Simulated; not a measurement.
## Molecular dynamics of Li₃ZnP₂S₈, charge -1

The input (input.yaml):

```yaml
accuracy: low
crystal:
  lattice:
    - [5.784305, 0.0, 0.0]
    - [2.877986, 5.536203, 0.0]
    - [2.816396, 0.559528, 9.784763]
  atoms:
    - { symbol: Li, position: [0.501537, 0.48767, 0.509877] }
    - { symbol: Li, position: [0.993861, 0.016376, 0.992458] }
    - { symbol: Li, position: [0.868141, 0.884691, 0.35638] }
    - { symbol: Zn, position: [0.767219, 0.734515, 0.759036] }
    - { symbol: P, position: [0.143359, 0.116954, 0.62315] }
    - { symbol: P, position: [0.609757, 0.629117, 0.12956] }
    - { symbol: S, position: [0.238057, 0.919277, 0.167666] }
    - { symbol: S, position: [0.767332, 0.396402, 0.681229] }
    - { symbol: S, position: [0.316954, 0.03663, 0.786625] }
    - { symbol: S, position: [0.776345, 0.562001, 0.296974] }
    - { symbol: S, position: [0.380378, 0.196521, 0.452005] }
    - { symbol: S, position: [0.883499, 0.695465, 0.966248] }
    - { symbol: S, position: [0.071504, 0.83922, 0.578362] }
    - { symbol: S, position: [0.576738, 0.343039, 0.0854] }
total_charge: -1
basis:
  ecutwfc: 420.0
kpoints:
  mp_grid: { grid: [2, 2, 1] }
hamiltonian:
  xc: pbe
  dispersion: d3bj
scf:
  occupations: { method: fermi_dirac, width: 0.05 }
  lower_state_search: "off"
md:
  timestep: 1.5
  n_steps: 310
  ensemble: nvt_langevin
  temperature: 1200.0
  initial_velocities: maxwell_boltzmann
  seed: 802874
  friction: 0.02
```

Run as:

```bash
$ dft run input.yaml --threads 1 --pin off --max-ram 3072MiB --backend cpu --events-out ev --progress --plain --runs-dir out
```

It starts from an unrelaxed structure (largest force component 0.78 eV/Å).

Output, in part (step lines):

```
md step     0: t =     0.00 fs  T =  1114.3 K  F+E_penalty+E_count = -12669.81677717 eV  E_kin = 2.016456 eV  (11 SCF iters)
md step    65: t =    97.50 fs  T =   976.4 K  F+E_penalty+E_count = -12668.10974105 eV  E_kin = 1.766873 eV  (7 SCF iters)
md step    66: t =    99.00 fs  T =  1109.6 K  F+E_penalty+E_count = -12668.09447456 eV  E_kin = 2.007997 eV  (7 SCF iters)
md step    67: t =   100.50 fs  T =  1130.6 K  F+E_penalty+E_count = -12668.06761712 eV  E_kin = 2.046047 eV  (7 SCF iters)
md step    68: t =   102.00 fs  T =  1010.6 K  F+E_penalty+E_count = -12668.03279383 eV  E_kin = 1.828798 eV  (6 SCF iters)
md step    69: t =   103.50 fs  T =   943.9 K  F+E_penalty+E_count = -12667.99752516 eV  E_kin = 1.708107 eV  (7 SCF iters)
md step    70: t =   105.00 fs  T =   833.0 K  F+E_penalty+E_count = -12667.96589374 eV  E_kin = 1.507371 eV  (8 SCF iters)
md step    71: t =   106.50 fs  T =   870.2 K  F+E_penalty+E_count = -12667.93450907 eV  E_kin = 1.574668 eV  (6 SCF iters)
[... lines left out ...]
```

The steps, from the saved trajectory:

```
time (fs)  T (K)  potential energy less start (eV)
      0.0   1114                             0.000
     15.0    843                             0.900
     30.0   1114                             1.242
     45.0   1243                             1.003
     60.0    925                             1.146
     75.0    900                             1.735
     90.0    972                             1.753
    105.0    833                             1.851
    120.0   1108                             2.100
    135.0   1284                             1.889
    150.0    995                             2.047
    165.0   1391                             1.630
    180.0   1304                             2.175
    195.0    965                             2.603
    210.0   1109                             2.399
    225.0   1027                             2.312
    240.0   1096                             1.898
    255.0   1589                             1.438
    270.0    791                             2.038
    285.0    982                             1.673
    300.0   1009                             1.987
    315.0   1218                             1.423
    330.0   1318                             1.587
    345.0   1912                             1.721
    360.0   1221                             1.801
    375.0    967                             1.936
    390.0    844                             2.094
    405.0    988                             2.106
    420.0   1015                             1.443
    435.0   1202                             1.570
    450.0   1400                             1.676
    465.0    890                             1.808
```

All steps were run. A run of 0.47 ps of so small a system gives no equilibrium averages. Limits of this set-up: coarse k mesh, low accuracy level, charged cell in a uniform background, uncorrected.

Mean squared displacements from the first frame to the last, about the centre of mass: Li 4.61 Å², Zn 0.14 Å², P 0.06 Å², S 0.17 Å².

Last frame:

```xyz
14
Lattice="5.7843 0.0000 0.0000 2.8780 5.5362 0.0000 2.8164 0.5595 9.7848" Properties=species:S:1:pos:R:3
Li 6.442 3.104 5.328
Li 8.618 0.687 9.913
Li 6.055 7.067 2.916
Zn 9.141 4.609 7.242
P 3.295 1.048 6.497
P 6.353 3.574 1.266
S 5.218 5.250 1.669
S 8.114 2.430 7.324
S 4.620 0.095 7.992
S 7.468 3.431 3.063
S 4.773 1.046 4.992
S 10.641 4.090 9.351
S 4.925 5.132 5.763
S 4.971 2.034 1.167
```

Time of the run: 14 min on 1 thread of Arm Neoverse V2, on a shared host, peak memory 0.58 GiB.
